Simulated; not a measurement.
**C₂H₈BNS: a spread of methods and bases**

How do the results and run time of C₂H₈BNS respond when the settings are drawn wide?

Program: an electronic-structure code, Gaussian basis. Level of theory: the settings change from run to run. These are calculated values, not measurements.

## 1. The relaxed structure

The geometry comes from an earlier relaxation with PBE0-D4 in a triple-zeta def2 set; it is a stationary point, not always the lowest conformer.

13 atoms, charge 0, spin multiplicity 1.

Atoms are counted from 1 here; the program's logs count them from 0.

Bond lengths: C1–N2 1.441 Å, C1–H6 1.088 Å, C1–H7 1.096 Å, C1–H8 1.096 Å, N2–C3 1.446 Å, N2–B4 1.394 Å, C3–H9 1.088 Å, C3–H10 1.097 Å, C3–H11 1.097 Å, B4–S5 1.812 Å, B4–H12 1.196 Å, S5–H13 1.342 Å. Angles: N2–C1–H6 111.3°, N2–C1–H7 110.9°, N2–C1–H8 110.7°, H6–C1–H7 108.2°, H6–C1–H8 108.0°, H7–C1–H8 107.7°, C1–N2–C3 112.5°, C1–N2–B4 126.6°, C3–N2–B4 120.9°, N2–C3–H9 110.0°, N2–C3–H10 110.9°, N2–C3–H11 110.9°, H9–C3–H10 108.7°, H9–C3–H11 108.7°, H10–C3–H11 107.7°, N2–B4–S5 128.7°, N2–B4–H12 118.5°, S5–B4–H12 112.8° and more.

## 2. PBE0/ANO-RCC-VTZP

This run has a point charge of 0.50 e beside it.

in.yaml reads:

```yaml
crystal:
  periodic: [false, false, false]
  atoms:
    - {symbol: C, position_ang: [-1.023472, 0.136199, -0.765798]}
    - {symbol: N, position_ang: [0.119303, -0.128280, 0.070833]}
    - {symbol: C, position_ang: [0.513891, -1.519455, 0.044019]}
    - {symbol: B, position_ang: [0.819679, 0.799835, 0.838991]}
    - {symbol: S, position_ang: [0.524428, 2.578812, 1.015610]}
    - {symbol: H, position_ang: [-1.323888, 1.179970, -0.706541]}
    - {symbol: H, position_ang: [-0.802723, -0.096664, -1.814147]}
    - {symbol: H, position_ang: [-1.877274, -0.479625, -0.460253]}
    - {symbol: H, position_ang: [1.377503, -1.673793, 0.688183]}
    - {symbol: H, position_ang: [0.775162, -1.832202, -0.974098]}
    - {symbol: H, position_ang: [-0.302917, -2.163780, 0.390662]}
    - {symbol: H, position_ang: [1.749831, 0.418430, 1.486586]}
    - {symbol: H, position_ang: [-0.529123, 2.745751, 0.200655]}
basis:
  gaussian: {orbitals: ANO-RCC-VTZP, point_charges: [{charge: 0.50, position_ang: [5.683, -0.312, 0.247]}]}
hamiltonian: {xc: {name: PBE0}}
```

The run is started by

```sh
$ dft run in.yaml --threads 4 --pin off --events-out ev --progress --plain --max-ram 10444MiB
```

Output:

```text
Functional definition: PBE0
  name "PBE0"
  cite "Adamo & Barone, J. Chem. Phys. 110, 6158 (1999) doi:10.1063/1.478522"
  cite "Perdew, Burke & Ernzerhof, Phys. Rev. Lett. 77, 3865 (1996) doi:10.1103/PhysRevLett.77.3865"
  parent pbe
  parameter a = 0.25
  parameter kappa = 0.804
  parameter beta = 0.06672455060314922
  exchange = (1 - a)*pbe_x(kappa = kappa, mu = beta*pi^2/3) + a*exact_x
  correlation = pbe_c(beta = beta)
1785 factors; their error is unknown
mean field evaluation 1: about -15224.4268 eV, gradient 5.8e1 eV
mean field evaluation 2: about -15215.3736 eV, gradient 8.4e1 eV
mean field evaluation 4: about -15232.3669 eV, gradient 3.8e0 eV
mean field evaluation 8: about -15232.4054 eV, gradient 3.8e-2 eV
mean field evaluation 16: about -15232.4698 eV, gradient 8.6e-5 eV
mean field -15232.46982349 eV, -559.7829410745 hartree, gradient 8.6e-5 eV, S^2 0.000000; 0 other end points of the search recorded, 0 dependent functions left out
reference -15232.46987042 eV, -559.7829427991 hartree; 24, 24 occupied and 242, 242 virtual orbitals, 1785 factors
Total energy: -15232.46987042 eV, -559.7829427991 hartree
Relativity: scalar
```

Run time: 4.3 s. Hardware: 4 threads of Intel Xeon Platinum 8488C, shared host; peak memory 0.74 GiB.

## 3. wB97X-V/x2c-TZVPPall

Edit in.yaml of step 2 so:

```diff
@@ -17,3 +17,4 @@
 basis:
-  gaussian: {orbitals: ANO-RCC-VTZP, point_charges: [{charge: 0.50, position_ang: [5.683, -0.312, 0.247]}]}
-hamiltonian: {xc: {name: PBE0}}
+  gaussian: {orbitals: x2c-TZVPPall}
+hamiltonian: {xc: {name: wB97X-V}}
+output: {forces: true}
```

Same command.

Output, shortened:

```text
Functional definition: wB97X-V
  name "wB97X-V"
  cite "Mardirossian & Head-Gordon, Phys. Chem. Chem. Phys. 16, 9904 (2014) doi:10.1039/C3CP54374A"
  cite "Becke, J. Chem. Phys. 107, 8554 (1997) doi:10.1063/1.475007"
  cite "Vydrov & Van Voorhis, J. Chem. Phys. 133, 244103 (2010) doi:10.1063/1.3521275"
[...]
      + integral(e_c_pw_opposite_spin*poly(b97_u_opposite, cos0, cos1)) + vv10(b, c)
1461 factors; their error is unknown
367 factors; integrals over basis functions are off by at most 8.6e-6 eV
[...]
mean field -15238.47508837 eV, -560.0036304882 hartree, gradient 3.2e-5 eV, S^2 0.000000; 0 other end points of the search recorded, 0 dependent functions left out
[...]
reference -15238.47508622 eV, -560.0036304092 hartree; 24, 24 occupied and 254, 254 virtual orbitals, 1461 factors
Total energy: -15238.47508622 eV, -560.0036304092 hartree
Relativity: scalar
[...]
Atom 3 at     0.819679     0.799835     0.838991 Å, force     0.111195     0.004308     0.089139 eV/Å
Atom 4 at     0.524428     2.578812     1.015610 Å, force    -0.123679     0.136810    -0.068017 eV/Å
Atom 5 at    -1.323888     1.179970    -0.706541 Å, force    -0.013911     0.003213    -0.009266 eV/Å
Atom 6 at    -0.802723    -0.096664    -1.814147 Å, force     0.011138    -0.004100    -0.011697 eV/Å
Atom 7 at    -1.877274    -0.479625    -0.460253 Å, force    -0.007782    -0.009885     0.010809 eV/Å
Atom 8 at     1.377503    -1.673793     0.688183 Å, force     0.016901    -0.017015     0.009179 eV/Å
Atom 9 at     0.775162    -1.832202    -0.974098 Å, force     0.004349     0.003935    -0.012832 eV/Å
Atom 10 at    -0.302917    -2.163780     0.390662 Å, force    -0.011141    -0.001575     0.008208 eV/Å
Atom 11 at     1.749831     0.418430     1.486586 Å, force     0.013491    -0.016886     0.006776 eV/Å
Atom 12 at    -0.529123     2.745751     0.200655 Å, force     0.092104     0.003692     0.075341 eV/Å
Dipole moment:    -0.290202    -0.390762    -0.323668 e Å
```

Wall time 10 s (4 threads of Intel Xeon Platinum 8488C, shared host); peak memory 1.1 GiB.

Largest force 0.309 eV/Å, dipole 2.81 D.

## 4. RPA/def2-TZVPP

Options: relativity set to scalar, correlated electrons set to outside_noble_gas.

Edit in.yaml of step 3 so:

```diff
@@ -17,4 +17,4 @@
 basis:
-  gaussian: {orbitals: x2c-TZVPPall}
-hamiltonian: {xc: {name: wB97X-V}}
-output: {forces: true}
+  gaussian: {orbitals: def2-TZVPP}
+hamiltonian: {xc: {name: HF}, pseudopotentials: {relativity: scalar}}
+correlation: {method: rpa, electrons: outside_noble_gas}
```

Launched as before.

Output:

```text
Functional definition: HF
  name "HF"
  cite "Fock, Z. Phys. 61, 126 (1930) doi:10.1007/BF01340294"
  parent pbe
  exchange = exact_x
  correlation = 0
1619 factors; integrals over basis functions are off by at most 9.8e-4 eV
mean field evaluation 1: about -15185.9888 eV, gradient 3.4e1 eV
mean field evaluation 2: about -15186.2384 eV, gradient 3.4e1 eV
mean field evaluation 4: about -15189.6502 eV, gradient 5.4e0 eV
mean field evaluation 8: about -15189.7363 eV, gradient 2.8e-1 eV
mean field -15189.73675103 eV, -558.2125296268 hartree, gradient 3.7e-6 eV, S^2 0.000000; 0 other end points of the search recorded, 0 dependent functions left out
9 core orbitals not correlated: weight in the atoms' cores, before any rotation towards them, 1.000 or more for the frozen orbitals, at most 0.000 for the correlated occupied ones
reference -15189.73675103 eV, -558.2125296268 hartree; 15, 15 occupied and 254, 254 virtual orbitals, 1619 factors
Total energy: -15217.89501975 eV, -559.2473269160 hartree
Relativity: scalar
```

Run time: 4.9 s. Hardware: 4 threads of Intel Xeon Platinum 8488C, shared host; peak memory 0.76 GiB.

## 5. B2PLYP/6-31++G**

This run has high accuracy.

Edit in.yaml of step 4 so:

```diff
@@ -17,4 +17,5 @@
 basis:
-  gaussian: {orbitals: def2-TZVPP}
-hamiltonian: {xc: {name: HF}, pseudopotentials: {relativity: scalar}}
-correlation: {method: rpa, electrons: outside_noble_gas}
+  gaussian: {orbitals: "6-31++G**"}
+hamiltonian: {xc: {name: B2PLYP}}
+accuracy: high
+output: {forces: true}
```

The command is unchanged.

Output, shortened:

```text
Functional definition: B2PLYP
  name "B2PLYP"
  cite "Grimme, J. Chem. Phys. 124, 034108 (2006) doi:10.1063/1.2148954"
  cite "Becke, Phys. Rev. A 38, 3098 (1988) doi:10.1103/PhysRevA.38.3098"
  cite "Lee, Yang & Parr, Phys. Rev. B 37, 785 (1988) doi:10.1103/PhysRevB.37.785"
[...]
3258 factors; integrals over basis functions are off by at most 4.5e-9 eV
[...]
mean field -15192.64002428 eV, -558.3192229511 hartree, gradient 6.1e-8 eV, S^2 0.000000; 0 other end points of the search recorded, 0 dependent functions left out
9 core orbitals not correlated: weight in the atoms' cores, before any rotation towards them, 1.000 or more for the frozen orbitals, at most 0.000 for the correlated occupied ones
reference -15192.64005645 eV, -558.3192241332 hartree; 15, 15 occupied and 123, 123 virtual orbitals, 3258 factors
second order -22.84063772 eV of doubles, -0.00000000 eV of singles
[...]
Atom 3 at     0.819679     0.799835     0.838991 Å, force     0.370923    -0.043088     0.281290 eV/Å
Atom 4 at     0.524428     2.578812     1.015610 Å, force    -0.074976     0.287813     0.005694 eV/Å
Atom 5 at    -1.323888     1.179970    -0.706541 Å, force    -0.012581    -0.030381    -0.019395 eV/Å
Atom 6 at    -0.802723    -0.096664    -1.814147 Å, force     0.003780     0.008624     0.007940 eV/Å
Atom 7 at    -1.877274    -0.479625    -0.460253 Å, force     0.007126     0.010624     0.004316 eV/Å
Atom 8 at     1.377503    -1.673793     0.688183 Å, force    -0.012809    -0.014364    -0.013781 eV/Å
Atom 9 at     0.775162    -1.832202    -0.974098 Å, force     0.001167     0.011258     0.010146 eV/Å
Atom 10 at    -0.302917    -2.163780     0.390662 Å, force     0.008241     0.012679     0.003265 eV/Å
Atom 11 at     1.749831     0.418430     1.486586 Å, force    -0.104809     0.047747    -0.071151 eV/Å
Atom 12 at    -0.529123     2.745751     0.200655 Å, force     0.040380     0.012343     0.036699 eV/Å
Dipole moment:    -0.315923    -0.434346    -0.354675 e Å
```

Wall time 16 s (4 threads of Intel Xeon Platinum 8488C, shared host); peak memory 0.82 GiB.

Largest force 0.491 eV/Å, dipole 3.09 D.

## 6. B97/x2c-TZVPPall

Edit in.yaml of step 5 so:

```diff
@@ -17,5 +17,3 @@
 basis:
-  gaussian: {orbitals: "6-31++G**"}
-hamiltonian: {xc: {name: B2PLYP}}
-accuracy: high
-output: {forces: true}
+  gaussian: {orbitals: x2c-TZVPPall}
+hamiltonian: {xc: {name: B97}}
```

The command is unchanged.

Output, shortened:

```text
Functional definition: B97
  name "B97"
  cite "Becke, J. Chem. Phys. 107, 8554 (1997) doi:10.1063/1.475007"
[...]
      + integral(e_c_pw_opposite_spin*poly(b97_u_opposite, cos0, cos1, cos2))
1461 factors; their error is unknown
[...]
mean field -15238.48403309 eV, -560.0039592007 hartree, gradient 7.0e-5 eV, S^2 0.000000; 0 other end points of the search recorded, 0 dependent functions left out
reference -15238.48406105 eV, -560.0039602282 hartree; 24, 24 occupied and 254, 254 virtual orbitals, 1461 factors
Total energy: -15238.48406105 eV, -560.0039602282 hartree
Relativity: scalar
```

It took 4.9 s on 4 threads of Intel Xeon Platinum 8488C, shared host; peak memory 0.63 GiB.

(Part 1 of 2 ends here.)
